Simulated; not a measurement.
# Hf4ScN: a trial structure relaxed

The task: take a trial cell of Hf4ScN to zero force and stress.

Computed with an electronic-structure code (DFT PBE, scalar-relativistic, plane waves, PAW, unless a step's input says otherwise).

1 further run of the same task is left out (it didn't finish).

## Step 1: The starting structure

The structure is tetragonal, space group P4/mmm (No. 123). The conventional cell has a = 3.944 Å, b = 3.944 Å, c = 5.710 Å, α = 90.00°, β = 90.00°, γ = 90.00°. Hf (site symmetry 2mm) is surrounded by 2 N at 2.37 Å and 2 Sc at 2.50 Å and 1 Hf at 2.64 Å. Around Sc (site symmetry 4/mmm) lie 8 Hf at 2.50 Å. N (site symmetry 4/mmm) has 8 Hf at 2.37 Å as nearest neighbours.

Coordinates:

```cif
data_structure
_symmetry_space_group_name_H-M 'P4/mmm'
_symmetry_Int_Tables_number 123
_cell_length_a 3.9442
_cell_length_b 3.9442
_cell_length_c 5.7099
_cell_angle_alpha 90.000
_cell_angle_beta 90.000
_cell_angle_gamma 90.000
_cell_volume 88.83
loop_
_atom_site_label
_atom_site_type_symbol
_atom_site_symmetry_multiplicity
_atom_site_Wyckoff_symbol
_atom_site_fract_x
_atom_site_fract_y
_atom_site_fract_z
_atom_site_occupancy
Hf1 Hf 4 i 0.50000 0.00000 0.73128 1
Sc1 Sc 1 a 0.00000 0.00000 0.00000 1
N1 N 1 d 0.50000 0.50000 0.50000 1
```

Recipe of the guess: species swapped into a database cell of NaErF4 (P4/mmm, No. 123), with Sc on the Na sites, N on the Er sites and Hf on the F sites. Its size is a rough estimate.

## Step 2: The guess as it stands, on a coarse mesh

File input.yaml:

```yaml
crystal:
  lattice:
    - [3.9441672, 0.0, 0.0]
    - [0.0, 3.9441672, 0.0]
    - [0.0, 0.0, 5.70990301]
  atoms:
    - { symbol: Hf, position: [0.5, 0.0, 0.7312811] }
    - { symbol: Hf, position: [0.0, 0.5, 0.2687189] }
    - { symbol: Hf, position: [0.5, 0.0, 0.2687189] }
    - { symbol: Hf, position: [0.0, 0.5, 0.7312811] }
    - { symbol: Sc, position: [0.0, 0.0, 0.0] }
    - { symbol: "N", position: [0.5, 0.5, 0.5] }
basis:
  ecutwfc: 420
kpoints:
  mp_grid: { grid: [4, 4, 4] }
hamiltonian:
  xc: pbe
scf:
  occupations: { method: gaussian, width: 0.1 }
  lower_state_search: "off"
output:
  forces: true
  stress: true
  eigenvalues: true
```

The run is started by

```sh
$ dft run input.yaml --threads 1 --pin off --max-ram 2560MiB --backend cpu --events-out ev --progress --plain --runs-dir out
```

What it wrote, shortened:

```text
Warning: RAYON_NUM_THREADS=1 ignored (pool sized by the plan → 1); use --threads N
[...]
Pseudopotentials: kind: paw
Pseudopotential: Hf, paw, valence charge 26, recommended cutoff 420 eV (normal), Hf.paw
Pseudopotential: Sc, paw, valence charge 11, recommended cutoff 420 eV (normal), Sc.paw
Pseudopotential: N, paw, valence charge 5, recommended cutoff 420 eV (normal), N.paw
Functional definition: PBE
[...]
Crystal: 6 atoms, lattice volume = 88.826 Å³
Basis set: ecut = 420 eV, 1755 PW (Γ), exchange–correlation on 54×54×80 points (8 copies of the dense FFT grid, shifted against one another)
Bands: 72, of which v1, the nominal top of the filled ones, is band 60 counted from 1 (59 counted from 0)
Symmetry: 16 space group operations
[...]
SCF converged after 8 iterations
Free energy (F): -65397.885868 eV
[...]
E sigma→0 (E₀):  -65397.874320 eV
Entropy (-TS):   -0.023096 eV (-3.849 meV/atom)
Fermi energy:    23.756093 eV
[...]
--- Forces (eV/Å), atoms counted from 1 ---
  atom   1  Hf     0.00000000     0.00000000    -1.04512118
  atom   2  Hf     0.00000000     0.00000000     1.04512118
  atom   3  Hf    -0.00000000     0.00000000     1.04512118
  atom   4  Hf    -0.00000000     0.00000000    -1.04512118
  atom   5  Sc    -0.00000000    -0.00000000     0.00000000
  atom   6  N      0.00000000    -0.00000000    -0.00000000
[...]
--- Stress (GPa, compression-positive) ---
       46.490761      -0.000000      -0.000000
       -0.000000      46.490761      -0.000000
       -0.000000      -0.000000      47.009391
  P = ⅓ Tr σ = 46.6636 GPa (466.636 kbar)
--- Band table (eV; the first three rows and the last of 18) ---
[...]
```

Run time: 14 s. Hardware: 1 thread of Intel Xeon at 2.50GHz (Skylake/Cascade Lake), shared host; peak memory 0.45 GiB.

From the probe: pressure 46.7 GPa, largest force 1.05 eV/Å, gap on this mesh none (metal). A guess like this is first relaxed loosely on the coarse mesh.

(Part 1 of 4 ends here.)
